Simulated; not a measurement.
# CaZn: single points about a listed cell

Aim: see how energy, forces, stress and gap of CaZn answer to further strains and shifts, swapped elements, distortions that keep the symmetry. Nothing is relaxed unless a step says so.

Program: an electronic-structure code. Level of theory: DFT PBEsol, scalar-relativistic, plane waves, PAW. These are calculated values, not measurements.

**1. The structure to begin with**

It takes space group R-3m (No. 166, trigonal). Conventional cell: a = 4.900 Å, b = 4.900 Å, c = 7.984 Å, α = 90.00°, β = 90.00°, γ = 120.00°. Around Ca (site symmetry -3m) lie 6 Zn at 3.13 Å. Zn (site symmetry -3m) is surrounded by 6 Ca at 3.13 Å.

As a file:

```cif
data_structure
_symmetry_space_group_name_H-M 'P 1'
_symmetry_Int_Tables_number 1
_cell_length_a 3.8841
_cell_length_b 3.8841
_cell_length_c 3.8841
_cell_angle_alpha 78.215
_cell_angle_beta 78.215
_cell_angle_gamma 78.215
_cell_volume 55.34
loop_
_atom_site_label
_atom_site_type_symbol
_atom_site_fract_x
_atom_site_fract_y
_atom_site_fract_z
_atom_site_occupancy
Ca1 Ca 0.00000 0.00000 0.00000 1
Zn1 Zn 0.50000 0.50000 0.50000 1
```

The structure comes from the Materials Project (structure only).

**2. One element swapped, cell strained: Zn → Cr, first probe**

The change: Cr takes all sites of Zn, and lengths are scaled by 1.034 as a first guess of the size; strain xx, yy, zz, yz, xz, xy = +4.3, +4.3, +4.3, +0.0, +0.0, +0.0 %.

input.yaml reads:

```yaml
crystal:
  lattice:
    - [2.6430490657, 1.5259650896, 2.8711000949]
    - [-2.6430490657, 1.5259650896, 2.8711000949]
    - [0.0, -3.0519301791, 2.8711000949]
  atoms:
    - { symbol: Ca, position: [0.0, 0.0, 0.0] }
    - { symbol: Cr, position: [0.5, 0.5, 0.5], spin: 3.0 }
basis:
  ecutwfc: 420
kpoints:
  mp_grid: { grid: [6, 6, 6] }
hamiltonian:
  xc: pbesol
scf:
  occupations: { method: gaussian, width: 0.1 }
  lower_state_search: "off"
output:
  forces: true
  stress: true
  eigenvalues: true
  populations: true
magnetization:
  spin_polarized: true
```

Started as:

```
$ dft run input.yaml --threads 1 --pin off --max-ram 1331MiB --backend cpu --events-out ev --progress --plain --runs-dir out
```

Standard output, cut to the lines that bear on the results:

```text
[...]
SCF converged after 10 iterations
Magnetization: 4.9394 μB (14.4697 up, 9.5303 down)
Absolute magnetization: 4.9420 μB (∫|ρ↑−ρ↓|, with the PAW one-centre terms)
Spin contamination: 0.0711 ħ² per cell (⟨S²⟩ above its minimum at these occupations)
Per-site moments (μB) at R_I (Å): [(0.08793749230361485, 1.391237310891845), (4.3784163459289305, 1.391237310891845)]
Free energy (F): -5140.523303 eV
[...]
E sigma→0 (E₀):  -5140.519348 eV
Entropy (-TS):   -0.007909 eV (-3.954 meV/atom)
Fermi energy:    5.456490 eV
[...]
--- Forces (eV/Å), atoms counted from 1 ---
  atom   1  Ca    -0.00000000     0.00000000    -0.00000000
  atom   2  Cr    -0.00000000     0.00000000     0.00000000
[...]
--- Stress (GPa, compression-positive) ---
       -3.003243       0.000000       0.000000
        0.000000      -3.003243      -0.000000
        0.000000      -0.000000      -6.881819
  P = ⅓ Tr σ = -4.2961 GPa (-42.961 kbar)
--- Band table (eV; the first three rows and the last of 64) ---
  k-point 0 ↑: bands = ["-66.8129", "-38.3296", "-38.3296", "-38.3005", "-36.1310", "-17.1844", "-17.1844", "-17.1734", "0.6548", "3.8229", "3.8229", "4.1951", "4.1951", "4.5107", "7.6668", "7.6668", "8.9480", "9.1498"]
[...]
--- Löwdin populations: 2 sites ---
  site symbol       q [e]    m [muB]
     0     Ca      9.1121    -0.0466
     1     Cr     14.3517     4.8284
  spilling = 0.022342 (of n_electrons = 24.000000)
```

It took 2.7 s on 1 thread of an x86-64 CPU, shared host; peak memory 0.4 GiB.

Per atom:

| atom | moment in the atom's sphere (μB) | Löwdin electrons |
| --- | --- | --- |
| Ca1 | 0.09 | 9.11 |
| Cr2 | 4.38 | 14.35 |

The Löwdin counts miss 0.54 of the 24 electrons, which the atomic orbitals do not span, so they are no charges.

**3. One element swapped, cell strained: Zn → Cr**

Changes to input.yaml since step 2:

```diff
@@ -7,3 +7,3 @@
     - { symbol: Ca, position: [0.0, 0.0, 0.0] }
-    - { symbol: Cr, position: [0.5, 0.5, 0.5], spin: 3.0 }
+    - { symbol: Cr, position: [0.5, 0.5, 0.5], spin: 4.82 }
 basis:
@@ -11,3 +11,3 @@
 kpoints:
-  mp_grid: { grid: [6, 6, 6] }
+  mp_grid: { grid: [12, 12, 12] }
 hamiltonian:
@@ -16,3 +16,2 @@
   occupations: { method: gaussian, width: 0.1 }
-  lower_state_search: "off"
 output:
```

Started as:

```
$ dft run input.yaml --threads 1 --pin off --max-ram 1331MiB --backend cpu --events-out ev --progress --plain --runs-dir out
```

Standard output:

```text
Warning: RAYON_NUM_THREADS=1 ignored (pool sized by the plan → 1); use --threads N
Engine: dft, x86_64-unknown-linux-gnu
Pseudopotentials: kind: paw
Pseudopotential: Ca, paw, valence charge 10, recommended cutoff 420 eV (normal), Ca.paw
Pseudopotential: Cr, paw, valence charge 14, recommended cutoff 420 eV (normal), Cr.paw
Functional definition: PBEsol
  exchange = pbesol_x
  correlation = pbesol_c
Crystal: 2 atoms, lattice volume = 69.478 Å³
Basis set: ecut = 420 eV, 1329 PW (Γ), exchange–correlation on 60×60×60 points (8 copies of the dense FFT grid, shifted against one another)
Bands: 19, of which v1, the nominal top of the filled ones, is band 12 counted from 1 (11 counted from 0)
Symmetry: 12 space group operations
Space group: R-3m (ITA 166), of the structure as read, at distance tolerance 4.1e-5 Å
Magnetic group: BNS 166.97 (UNI 1327), of the structure as read, at distance tolerance 4.1e-5 Å
k-points: 189 of 1728
Non-local potential: Ca, projectors of the file, l = 0: 3, l = 1: 2, l = 2: 2
Non-local potential: Cr, projectors of the file, l = 0: 3, l = 1: 2, l = 2: 3, l = 3: 1
PAW form: soft (Blöchl's): semilocal exchange-correlation on the pseudo side does not see the compensation charge
PAW frozen core: Ca, regenerated for the run's functional, and the local potential with it (the file was generated under x = pbe(κ = 0.804, μ = 0.2195149727645171), c = pbe(β = 0.06672455060314922))
PAW frozen core: Cr, regenerated for the run's functional, and the local potential with it (the file was generated under x = pbe(κ = 0.804, μ = 0.2195149727645171), c = pbe(β = 0.06672455060314922))
PAW one-centre angular grid: Ca, 110 points (default); XC on 64 Gauss nodes
PAW one-centre angular grid: Cr, 590 points (default); XC on 64 Gauss nodes
Initial density: superposition of atomic densities (chi_scale 0.1, normalization cell)
Starting moments: Σ|m| = 4.82 μB on 1 of 2 sites
Initial wavefunctions: pseudopotential atomic-orbital guess
Functional: x = pbesol(κ = 0.804, μ = 0.12345679012345678), c = pbesol(β = 0.046)
SCF iter   1: F=—  HF=-5140.521638 eV  |F-HF|=—  |Δ(HF+E_count)|=         —  Δρ=3.42e-2 (↑3.42e-2 ↓5.71e-3)  dr2=1.42e0  dr2_m=1.37e-1  M=4.758 μB ∫|m|=4.760 μB  β_m=0.30  ethr=3.10e-3  ⟨swp⟩=6.8  Hψ=39890  notcnv=0
Mixer restart at iter 1: flushing history
preconditioner: auto → Kerker (q_TF=auto, 2.285 Å⁻¹)  [metal: Δε(μ)=0.007 eV  Ē_g=3.570 eV  σ=0.100 eV  W_gap=0.04  n_scr=14 (ndim 8)  ℏωp=12.6 eV  f_vac=0.000  D(μ)=2.07/eV (n_scr^D=14)]
spin=Collinear: Kerker preconditioning applied to the charge; magnetization (m = ρ↑ − ρ↓) channel mixes plain (no charge-response kernel on spin).
SCF iter   2: F=—  HF=-5140.525245 eV  |F-HF|=—  |Δ(HF+E_count)|=   3.61e-3  Δρ=9.92e-3 (↑9.92e-3 ↓5.13e-3)  dr2=2.64e-1  dr2_m=4.81e-3  M=4.889 μB ∫|m|=4.890 μB  β_m=0.37  ethr=3.10e-3  ⟨swp⟩=2.0  Hψ=13070  notcnv=0  defer=546
SCF iter   3: F=—  HF=-5140.533587 eV  |F-HF|=—  |Δ(HF+E_count)|=   8.34e-3  Δρ=4.66e-3 (↑4.66e-3 ↓4.02e-3)  dr2=4.27e-2  dr2_m=4.38e-3  M=4.951 μB ∫|m|=4.952 μB  β_m=0.68  ethr=1.10e-3  ⟨swp⟩=2.0  Hψ=10204  notcnv=0  defer=557
SCF iter   4: F=—  HF=-5140.523087 eV  |F-HF|=—  |Δ(HF+E_count)|=   1.05e-2  Δρ=3.22e-3 (↑3.22e-3 ↓7.85e-4)  dr2=5.63e-3  dr2_m=1.86e-3  M=4.995 μB ∫|m|=4.996 μB  β_m=0.84  ethr=1.78e-4  ⟨swp⟩=2.0  Hψ=11978  notcnv=0  defer=552
SCF iter   5: F=—  HF=-5140.525499 eV  |F-HF|=—  |Δ(HF+E_count)|=   2.41e-3  Δρ=2.68e-4 (↑2.68e-4 ↓2.00e-4)  dr2=2.38e-4  dr2_m=6.04e-6  M=4.989 μB ∫|m|=4.990 μB  β_m=0.92  ethr=2.35e-5  ⟨swp⟩=2.0  Hψ=9927  notcnv=0  defer=553
SCF iter   6: F=—  HF=-5140.525522 eV  |F-HF|=—  |Δ(HF+E_count)|=   2.29e-5  Δρ=3.09e-4 (↑3.09e-4 ↓8.22e-5)  dr2=9.05e-5  dr2_m=1.31e-5  M=4.986 μB ∫|m|=4.987 μB  β_m=0.96  ethr=9.92e-7  ⟨swp⟩=2.0  Hψ=8717  notcnv=0  defer=553
SCF iter   7: F=—  HF=-5140.525520 eV  |F-HF|=—  |Δ(HF+E_count)|=   1.95e-6  Δρ=4.42e-5 (↑4.42e-5 ↓3.15e-5)  dr2=5.63e-6  dr2_m=2.89e-7  M=4.987 μB ∫|m|=4.988 μB  β_m=0.95  ethr=3.77e-7  ⟨swp⟩=1.5  Hψ=8223  notcnv=0  defer=553
SCF iter   8: F=—  HF=-5140.525520 eV  |F-HF|=—  |Δ(HF+E_count)|=   3.88e-7  Δρ=9.73e-6 (↑9.44e-6 ↓9.73e-6)  dr2=5.00e-7  dr2_m=1.17e-8  M=4.987 μB ∫|m|=4.988 μB  β_m=0.98  ethr=2.35e-8  ⟨swp⟩=2.0  Hψ=8926  notcnv=0  defer=553
SCF iter   9: F=—  HF=-5140.525521 eV  |F-HF|=—  |Δ(HF+E_count)|=   1.52e-8  Δρ=4.65e-6 (↑4.65e-6 ↓1.64e-6)  dr2=2.05e-8  dr2_m=4.03e-9  M=4.986 μB ∫|m|=4.988 μB  β_m=0.99  ethr=2.08e-9  ⟨swp⟩=2.1  Hψ=8885  notcnv=0  defer=553
SCF iter  10: F=-5140.525521 eV  HF=-5140.525521 eV  |F-HF|=7.46e-11  |Δ(HF+E_count)|=   2.44e-9  Δρ=3.54e-7 (↑3.54e-7 ↓2.91e-7)  dr2=3.51e-10  dr2_m=1.21e-11  M=4.986 μB ∫|m|=4.988 μB  ethr=8.56e-11  ⟨swp⟩=5.0  Hψ=26994  notcnv=0
SCF 1 converged in 10 iterations: F = -5140.525521 eV  dr2 = 3.51e-10
SCF converged after 10 iterations
Magnetization: 4.9863 μB (14.4932 up, 9.5068 down)
Absolute magnetization: 4.9875 μB (∫|ρ↑−ρ↓|, with the PAW one-centre terms)
Spin contamination: 0.0587 ħ² per cell (⟨S²⟩ above its minimum at these occupations)
Per-site moments (μB) at R_I (Å): [(0.09641442243900507, 1.391237310891845), (4.3927458841055715, 1.391237310891845)]
Free energy (F): -5140.525521 eV
Harris-Foulkes:  -5140.525521 eV  (|F-HF|=7.46e-11)
Internal energy: -5140.517477 eV  (E = F + TS)
E sigma→0 (E₀):  -5140.521499 eV
Entropy (-TS):   -0.008043 eV (-4.022 meV/atom)
Fermi energy:    5.478644 eV
--- Per-component energies (eV) ---
  E_band       = -490.535450
  E_kinetic    = 614.305533
  E_local      = -2952.254191  (includes V_loc(G=0)·N_el)
  E_nonlocal   = 154.134555
  E_hartree    = 1173.490684
  E_xc         = -267.955429
  E_vxc        = -339.248600  (∫ρ·V_xc dr)
  E_paw        = -2011.139116  (= ΣΔE_a)
  E_vpaw       = -314.453952  (= ΣTr[D̂ρ^β])
  E_aug_tail   = 0.000365  (compensation charges beyond the density's cutoff)
  E_ewald      = -1851.378672
  E_core_change = 0.278794  (= ΣΔE_core)
  E_smearing   = -0.008043  (= −TS)
  E_closure    = -0.000000  (closes the sum)
  Σ components = -5140.525521   (vs F -5140.525521, Δ=0.00e0)
--- Forces (eV/Å), atoms counted from 1 ---
  atom   1  Ca     0.00000000     0.00000000     0.00000000
  atom   2  Cr     0.00000000    -0.00000000     0.00000000
  max |Σ_I F_I| component: 1.31e-31 eV/Å
--- Stress (GPa, compression-positive) ---
       -2.991410       0.000000       0.000000
        0.000000      -2.991410      -0.000000
        0.000000      -0.000000      -6.740769
  P = ⅓ Tr σ = -4.2412 GPa (-42.412 kbar)
--- Band table (eV; the first three rows and the last of 378) ---
  k-point 0 ↑: bands = ["-66.7852", "-38.3038", "-38.3038", "-38.2727", "-36.1415", "-17.1944", "-17.1944", "-17.1846", "0.6460", "3.8349", "3.8349", "4.2127", "4.2127", "4.5332", "7.6582", "7.6582", "8.9367", "9.1432", "9.1432"]
  k-point 1 ↑: bands = ["-66.7852", "-38.3038", "-38.3038", "-38.2728", "-36.1413", "-17.1960", "-17.1942", "-17.1855", "0.7171", "3.8444", "3.8513", "4.2131", "4.2223", "4.5276", "7.5202", "7.6176", "8.7500", "8.8645", "9.0071"]
  k-point 2 ↑: bands = ["-66.7852", "-38.3040", "-38.3037", "-38.2729", "-36.1409", "-17.2019", "-17.1939", "-17.1866", "0.9277", "3.8650", "3.8961", "4.2153", "4.2490", "4.5140", "7.0287", "7.4820", "8.3846", "8.6980", "8.8435"]
  k-point 188 ↓: bands = ["-62.7686", "-36.0893", "-34.3310", "-34.3310", "-34.2831", "-17.1900", "-17.1626", "-17.1626", "5.3766", "5.6122", "6.5086", "6.5086", "6.8684", "6.8684", "8.3315", "8.3315", "8.5148", "9.5709", "9.5709"]
--- Löwdin populations: 2 sites ---
  site symbol       q [e]    m [muB]
     0     Ca      9.1123    -0.0346
     1     Cr     14.3481     4.8437
  spilling = 0.022484 (of n_electrons = 24.000000)
```

It took 14 s on 1 thread of an x86-64 CPU, shared host; peak memory 0.66 GiB.

By site:

| atom | moment in the atom's sphere (μB) | Löwdin electrons |
| --- | --- | --- |
| Ca1 | 0.10 | 9.11 |
| Cr2 | 4.39 | 14.35 |

The Löwdin counts miss 0.54 of the 24 electrons, which the atomic orbitals do not span, so they are no charges.

**4. One element swapped, cell strained: Zn → Fe, first probe**

What differs from the listed cell: Fe takes all sites of Zn, and lengths are scaled by 1.020 as a first guess of the size; strain xx, yy, zz, yz, xz, xy = +3.3, +3.3, +3.3, +0.0, +0.0, +0.0 %.

input.yaml reads:

```yaml
crystal:
  lattice:
    - [2.5810380459, 1.4901630106, 2.8037385588]
    - [-2.5810380459, 1.4901630106, 2.8037385588]
    - [0.0, -2.9803260211, 2.8037385588]
  atoms:
    - { symbol: Ca, position: [0.0, 0.0, 0.0] }
    - { symbol: Fe, position: [0.5, 0.5, 0.5], spin: 4.0 }
basis:
  ecutwfc: 420
kpoints:
  mp_grid: { grid: [6, 6, 6] }
hamiltonian:
  xc: pbesol
scf:
  occupations: { method: gaussian, width: 0.1 }
  lower_state_search: "off"
output:
  forces: true
  stress: true
  eigenvalues: true
  populations: true
magnetization:
  spin_polarized: true
```

Started as:

```
$ dft run input.yaml --threads 1 --pin off --max-ram 1331MiB --backend cpu --events-out ev --progress --plain --runs-dir out
```

Standard output, cut to the lines that bear on the results:

```text
[...]
SCF converged after 18 iterations
Magnetization: 2.6923 μB (14.3462 up, 11.6538 down)
Absolute magnetization: 3.5373 μB (∫|ρ↑−ρ↓|, with the PAW one-centre terms)
Spin contamination: 0.3419 ħ² per cell (⟨S²⟩ above its minimum at these occupations)
Per-site moments (μB) at R_I (Å): [(-0.1374223065774255, 1.3585962049825782), (3.106289136360539, 1.3585962049825782)]
Free energy (F): -6240.048499 eV
[...]
E sigma→0 (E₀):  -6240.033240 eV
Entropy (-TS):   -0.030519 eV (-15.259 meV/atom)
Fermi energy:    5.641979 eV
[...]
--- Forces (eV/Å), atoms counted from 1 ---
  atom   1  Ca     0.00000000     0.00000000     0.00000000
  atom   2  Fe     0.00000000    -0.00000000     0.00000000
[...]
--- Stress (GPa, compression-positive) ---
       -5.881020       0.000000      -0.000000
        0.000000      -5.881020      -0.000000
       -0.000000      -0.000000      -8.675263
  P = ⅓ Tr σ = -6.8124 GPa (-68.124 kbar)
--- Band table (eV; the first three rows and the last of 64) ---
  k-point 0 ↑: bands = ["-82.6375", "-48.8403", "-48.8403", "-48.8332", "-35.5494", "-16.6058", "-16.5858", "-16.5858", "1.0749", "2.9212", "2.9212", "3.1590", "3.3890", "3.3890", "8.0050", "8.0050", "9.5966", "9.7031", "9.7031"]
[...]
--- Löwdin populations: 2 sites ---
  site symbol       q [e]    m [muB]
     0     Ca      9.0651    -0.1042
     1     Fe     16.1892     3.1505
  spilling = 0.028679 (of n_electrons = 26.000000)
```

Run time: 4 s. Hardware: 1 thread of an x86-64 CPU, shared host; peak memory 0.4 GiB.

Site by site:

| atom | moment in the atom's sphere (μB) | Löwdin electrons |
| --- | --- | --- |
| Ca1 | -0.14 | 9.07 |
| Fe2 | 3.11 | 16.19 |

The Löwdin counts miss 0.75 of the 26 electrons, which the atomic orbitals do not span, so they are no charges.

[end of part 1 of 2]
